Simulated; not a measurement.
# Zr2N: convergence and cost, part 2 of 2

This session on Zr2N sets out to sweep the length of the Broyden history, then see how the mixing preconditioner moves the results.

DFT r2SCAN, scalar-relativistic, plane waves, PAW.

### Step 7. The sweep of the length of the Broyden history side by side

All start from plain superposed atomic densities. The mixer is switched to Broyden's for this series.

```tsv
length of the Broyden history	converged	SCF cycles	energy above the lowest (meV/atom)	CPU time
1	yes	14	0.00	27 s
5	yes	10	0.00	24 s
8	yes	10	0.00	23 s
16	yes	10	0.00	23 s
```

Times: CPU seconds on a shared machine, a rough guide.

Residual dr2 (eV) at cycles 1, 3, 5 and 9:

```tsv
length of the Broyden history	1	3	5	9
1	1.8e+01	3.5e-01	3.3e-03	1.3e-05
5	1.8e+01	3.5e-01	2.6e-03	1.5e-07
8	1.8e+01	3.5e-01	2.6e-03	2.6e-07
16	1.8e+01	3.5e-01	2.6e-03	2.6e-07
```

### Step 8. Mixing preconditioner: none

input.yaml reads:

```yaml
crystal:
  lattice:
    - [5.41300273, 0.0, 0.0]
    - [0.0, 5.41300273, 0.0]
    - [0.0, 0.0, 3.30778919]
  atoms:
    - { symbol: Zr, position: [0.29612546, 0.29612546, 0.0] }
    - { symbol: Zr, position: [0.70387454, 0.70387454, 0.0] }
    - { symbol: Zr, position: [0.79612546, 0.20387454, 0.5] }
    - { symbol: Zr, position: [0.20387454, 0.79612546, 0.5] }
    - { symbol: "N", position: [0.0, 0.0, 0.0] }
    - { symbol: "N", position: [0.5, 0.5, 0.5] }
basis:
  ecutwfc: 500
kpoints:
  mp_grid: { grid: [8, 8, 10] }
hamiltonian:
  xc: r2scan
scf:
  occupations: { method: gaussian, width: 0.1 }
  mixing: { preconditioner: none }
  max_iter: 120
  lower_state_search: "off"
  initial_density: { chi_scale: 0, normalization: atom }
output:
  forces: true
  stress: true
  eigenvalues: true
```

Run with:

```
$ dft run input.yaml --threads 1 --pin off --max-ram 2560MiB --backend cpu --events-out ev --progress --plain --runs-dir out
```

Output (excerpt; [...] marks lines left out):

```text
Warning: RAYON_NUM_THREADS=1 ignored (pool sized by the plan → 1); use --threads N
[...]
Pseudopotentials: kind: paw
Pseudopotential: Zr, paw, valence charge 12, recommended cutoff 500 eV (meta_gga), Zr.paw
Pseudopotential: N, paw, valence charge 5, recommended cutoff 500 eV (meta_gga), N.paw
Functional definition: r2SCAN
[...]
Crystal: 6 atoms, lattice volume = 96.920 Å³
Basis set: ecut = 500 eV, 2457 PW (Γ), exchange–correlation on 160×160×100 points (64 copies of the dense FFT grid, shifted against one another)
Bands: 35, of which v1, the nominal top of the filled ones, is band 29 counted from 1 (28 counted from 0)
Symmetry: 16 space group operations
Space group: P42/mnm (ITA 136), of the structure as read, at distance tolerance 4.6e-5 Å
k-points: 90 of 640
[...]
SCF iter   1: F=-17547.244174 eV  HF=-17561.986913 eV  |F-HF|=1.47e1  |Δ(HF+E_count)|=         —  Δρ=1.10e-1  dr2=1.78e1  dr2_τ=1.53e0  ethr=3.10e-3  ⟨swp⟩=5.0  Hψ=13058  notcnv=0
[...]
SCF iter   9: F=-17558.058989 eV  HF=-17558.058989 eV  |F-HF|=3.88e-8  |Δ(HF+E_count)|=   1.18e-7  Δρ=5.49e-6  dr2=5.01e-8  dr2_τ=1.21e-9  ethr=1.72e-10  ⟨swp⟩=10.1  Hψ=16175  notcnv=0
[...]
SCF converged after 9 iterations
Free energy (F): -17558.058989 eV
[...]
E sigma→0 (E₀):  -17558.053533 eV
Entropy (-TS):   -0.010911 eV (-1.819 meV/atom)
Fermi energy:    15.001816 eV
[...]
--- Forces (eV/Å), atoms counted from 1 ---
  atom   1  Zr     0.02827623     0.02827623     0.00000000
  atom   2  Zr    -0.02827623    -0.02827623     0.00000000
  atom   3  Zr     0.02827623    -0.02827623     0.00000000
  atom   4  Zr    -0.02827623     0.02827623     0.00000000
  atom   5  N      0.00000000    -0.00000000     0.00000000
  atom   6  N      0.00000000     0.00000000     0.00000000
[...]
--- Stress (GPa, compression-positive) ---
        0.033090       0.000000       0.000000
        0.000000       0.033090       0.000000
        0.000000       0.000000      -0.680358
  P = ⅓ Tr σ = -0.2047 GPa (-2.047 kbar)
--- Band table (eV; the first three rows and the last of 90) ---
[...]
```

It took 23 s on 1 thread of Intel Xeon 6975P-C (Granite Rapids), shared host; peak memory 0.72 GiB.

Read-out: -2926.3423 eV/atom at zero smearing, pressure -0.20 GPa, largest force 0.040 eV/Å and no gap on the mesh.

### Step 9. Mixing preconditioner set to kerker-dos

Changes to input.yaml since step 8:

```diff
@@ -20,3 +20,3 @@
   occupations: { method: gaussian, width: 0.1 }
-  mixing: { preconditioner: none }
+  mixing: { preconditioner: kerker_dos }
   max_iter: 120
```

Run with:

```
$ dft run input.yaml --threads 1 --pin off --max-ram 2560MiB --backend cpu --events-out ev --progress --plain --runs-dir out
```

Output (excerpt; [...] marks lines left out):

```text
Warning: RAYON_NUM_THREADS=1 ignored (pool sized by the plan → 1); use --threads N
[...]
[... 4 set-up lines as earlier in the session ...]
[...]
Crystal: 6 atoms, lattice volume = 96.920 Å³
Basis set: ecut = 500 eV, 2457 PW (Γ), exchange–correlation on 160×160×100 points (64 copies of the dense FFT grid, shifted against one another)
Bands: 35, of which v1, the nominal top of the filled ones, is band 29 counted from 1 (28 counted from 0)
[... 2 set-up lines as earlier in the session ...]
k-points: 90 of 640
[...]
SCF iter   1: F=-17547.244174 eV  HF=-17561.986913 eV  |F-HF|=1.47e1  |Δ(HF+E_count)|=         —  Δρ=1.10e-1  dr2=1.78e1  dr2_τ=1.53e0  ethr=3.10e-3  ⟨swp⟩=5.0  Hψ=13058  notcnv=0
[...]
SCF iter   8: F=-17558.058989 eV  HF=-17558.058989 eV  |F-HF|=4.15e-10  |Δ(HF+E_count)|=   4.75e-8  Δρ=1.19e-6  dr2=1.13e-9  dr2_τ=1.57e-10  ethr=1.72e-10  ⟨swp⟩=11.3  Hψ=13753  notcnv=0
[...]
SCF converged after 8 iterations
Free energy (F): -17558.058989 eV
[...]
E sigma→0 (E₀):  -17558.053533 eV
Entropy (-TS):   -0.010911 eV (-1.819 meV/atom)
Fermi energy:    15.001808 eV
[...]
--- Forces (eV/Å), atoms counted from 1 ---
  atom   1  Zr     0.02825953     0.02825953     0.00000000
  atom   2  Zr    -0.02825953    -0.02825953     0.00000000
  atom   3  Zr     0.02825953    -0.02825953     0.00000000
  atom   4  Zr    -0.02825953     0.02825953     0.00000000
  atom   5  N      0.00000000     0.00000000     0.00000000
  atom   6  N      0.00000000    -0.00000000     0.00000000
[...]
--- Stress (GPa, compression-positive) ---
        0.033034       0.000000       0.000000
        0.000000       0.033034       0.000000
        0.000000       0.000000      -0.680356
  P = ⅓ Tr σ = -0.2048 GPa (-2.048 kbar)
--- Band table (eV; the first three rows and the last of 90) ---
[...]
```

Wall time 21 s (1 thread of Intel Xeon 6975P-C (Granite Rapids), shared host); peak memory 0.72 GiB.

This run gives -2926.3423 eV/atom at zero smearing, pressure -0.20 GPa, largest force 0.040 eV/Å and no gap on the mesh.

### Step 10. Mixing preconditioner set to ldos

Changes to input.yaml since step 9:

```diff
@@ -20,3 +20,3 @@
   occupations: { method: gaussian, width: 0.1 }
-  mixing: { preconditioner: kerker_dos }
+  mixing: { preconditioner: ldos }
   max_iter: 120
```

Run with:

```
$ dft run input.yaml --threads 1 --pin off --max-ram 2560MiB --backend cpu --events-out ev --progress --plain --runs-dir out
```

Output (excerpt; [...] marks lines left out):

```text
Warning: RAYON_NUM_THREADS=1 ignored (pool sized by the plan → 1); use --threads N
[...]
[... 4 set-up lines as earlier in the session ...]
[...]
Crystal: 6 atoms, lattice volume = 96.920 Å³
Basis set: ecut = 500 eV, 2457 PW (Γ), exchange–correlation on 160×160×100 points (64 copies of the dense FFT grid, shifted against one another)
Bands: 35, of which v1, the nominal top of the filled ones, is band 29 counted from 1 (28 counted from 0)
[... 2 set-up lines as earlier in the session ...]
k-points: 90 of 640
[...]
SCF iter   1: F=-17547.244174 eV  HF=-17561.986913 eV  |F-HF|=1.47e1  |Δ(HF+E_count)|=         —  Δρ=1.10e-1  dr2=1.78e1  dr2_τ=1.53e0  ethr=3.10e-3  ⟨swp⟩=5.0  Hψ=13058  notcnv=0
[...]
SCF iter   9: F=-17558.058989 eV  HF=-17558.058989 eV  |F-HF|=1.64e-10  |Δ(HF+E_count)|=   2.08e-8  Δρ=8.21e-7  dr2=4.83e-10  dr2_τ=2.06e-10  ethr=1.72e-10  ⟨swp⟩=4.0  Hψ=9872  notcnv=0
[...]
SCF converged after 9 iterations
Free energy (F): -17558.058989 eV
[...]
E sigma→0 (E₀):  -17558.053533 eV
Entropy (-TS):   -0.010911 eV (-1.819 meV/atom)
Fermi energy:    15.001813 eV
[...]
--- Forces (eV/Å), atoms counted from 1 ---
  atom   1  Zr     0.02826532     0.02826532     0.00000000
  atom   2  Zr    -0.02826532    -0.02826532     0.00000000
  atom   3  Zr     0.02826532    -0.02826532     0.00000000
  atom   4  Zr    -0.02826532     0.02826532     0.00000000
  atom   5  N      0.00000000     0.00000000     0.00000000
  atom   6  N      0.00000000    -0.00000000     0.00000000
[...]
--- Stress (GPa, compression-positive) ---
        0.033081       0.000000       0.000000
        0.000000       0.033081       0.000000
        0.000000       0.000000      -0.680341
  P = ⅓ Tr σ = -0.2047 GPa (-2.047 kbar)
--- Band table (eV; the first three rows and the last of 90) ---
[...]
```

Run time: 23 s. Hardware: 1 thread of Intel Xeon 6975P-C (Granite Rapids), shared host; peak memory 0.72 GiB.

Result: -2926.3423 eV/atom at zero smearing, pressure -0.20 GPa, largest force 0.040 eV/Å and no gap on the mesh.

### Step 11. Mixing preconditioner: local-kerker

Changes to input.yaml since step 10:

```diff
@@ -20,3 +20,3 @@
   occupations: { method: gaussian, width: 0.1 }
-  mixing: { preconditioner: ldos }
+  mixing: { preconditioner: local_kerker }
   max_iter: 120
```

Run with:

```
$ dft run input.yaml --threads 1 --pin off --max-ram 2560MiB --backend cpu --events-out ev --progress --plain --runs-dir out
```

Output (excerpt; [...] marks lines left out):

```text
Warning: RAYON_NUM_THREADS=1 ignored (pool sized by the plan → 1); use --threads N
[...]
[... 4 set-up lines as earlier in the session ...]
[...]
Crystal: 6 atoms, lattice volume = 96.920 Å³
Basis set: ecut = 500 eV, 2457 PW (Γ), exchange–correlation on 160×160×100 points (64 copies of the dense FFT grid, shifted against one another)
Bands: 35, of which v1, the nominal top of the filled ones, is band 29 counted from 1 (28 counted from 0)
[... 2 set-up lines as earlier in the session ...]
k-points: 90 of 640
[...]
SCF iter   1: F=-17547.244174 eV  HF=-17561.986913 eV  |F-HF|=1.47e1  |Δ(HF+E_count)|=         —  Δρ=1.10e-1  dr2=1.78e1  dr2_τ=1.53e0  ethr=3.10e-3  ⟨swp⟩=5.0  Hψ=13058  notcnv=0
[...]
SCF iter   8: F=-17558.058989 eV  HF=-17558.058989 eV  |F-HF|=2.27e-8  |Δ(HF+E_count)|=   1.65e-7  Δρ=4.83e-6  dr2=3.13e-8  dr2_τ=9.71e-10  ethr=1.72e-10  ⟨swp⟩=12.2  Hψ=14180  notcnv=0
[...]
SCF converged after 8 iterations
Free energy (F): -17558.058989 eV
[...]
E sigma→0 (E₀):  -17558.053534 eV
Entropy (-TS):   -0.010911 eV (-1.819 meV/atom)
Fermi energy:    15.001803 eV
[...]
--- Forces (eV/Å), atoms counted from 1 ---
  atom   1  Zr     0.02825082     0.02825082     0.00000000
  atom   2  Zr    -0.02825082    -0.02825082     0.00000000
  atom   3  Zr     0.02825082    -0.02825082     0.00000000
  atom   4  Zr    -0.02825082     0.02825082     0.00000000
  atom   5  N      0.00000000     0.00000000     0.00000000
  atom   6  N      0.00000000     0.00000000     0.00000000
[...]
--- Stress (GPa, compression-positive) ---
        0.033086       0.000000       0.000000
        0.000000       0.033086       0.000000
        0.000000       0.000000      -0.680354
  P = ⅓ Tr σ = -0.2047 GPa (-2.047 kbar)
--- Band table (eV; the first three rows and the last of 90) ---
[...]
```

It took 20 s on 1 thread of Intel Xeon 6975P-C (Granite Rapids), shared host; peak memory 0.72 GiB.

Read-out: -2926.3423 eV/atom at zero smearing, pressure -0.20 GPa, largest force 0.040 eV/Å and no gap on the mesh.

### Step 12. The sweep of the mixing preconditioner side by side

All start from plain superposed atomic densities.

```tsv
mixing preconditioner	converged	SCF cycles	energy above the lowest (meV/atom)	CPU time
none	yes	9	0.00	23 s
kerker-dos	yes	8	0.00	21 s
ldos	yes	9	0.00	23 s
local-kerker	yes	8	0.00	20 s
```

CPU times come from a shared host, so they are rough.

Residual dr2 (eV) at cycles 1, 3, 5 and 9:

```tsv
mixing preconditioner	1	3	5	9
none	1.8e+01	2.5e-01	2.0e-02	5.0e-08
kerker-dos	1.8e+01	2.1e-01	5.4e-04	done
ldos	1.8e+01	1.7e-01	6.4e-04	4.8e-10
local-kerker	1.8e+01	2.1e-01	7.0e-04	done
```

### Step 13. What came out

This closing draws on all 2 parts.

| quantity | value |
| --- | --- |
| fewest cycles, length of the Broyden history | 10 with 5, 8 and 16 |
| fewest cycles, mixing preconditioner | 8 with kerker-dos and local-kerker |

Cycles by length of the Broyden history: 10 for 5, 8 and 16, up to 14 for 1. The converged energies agree, as they must where the state is the same. For the mixing preconditioner, the fewest cycles, 8, come with kerker-dos and local-kerker; the most, 9, with none and ldos. A difference of one cycle can be an accident of the threshold.
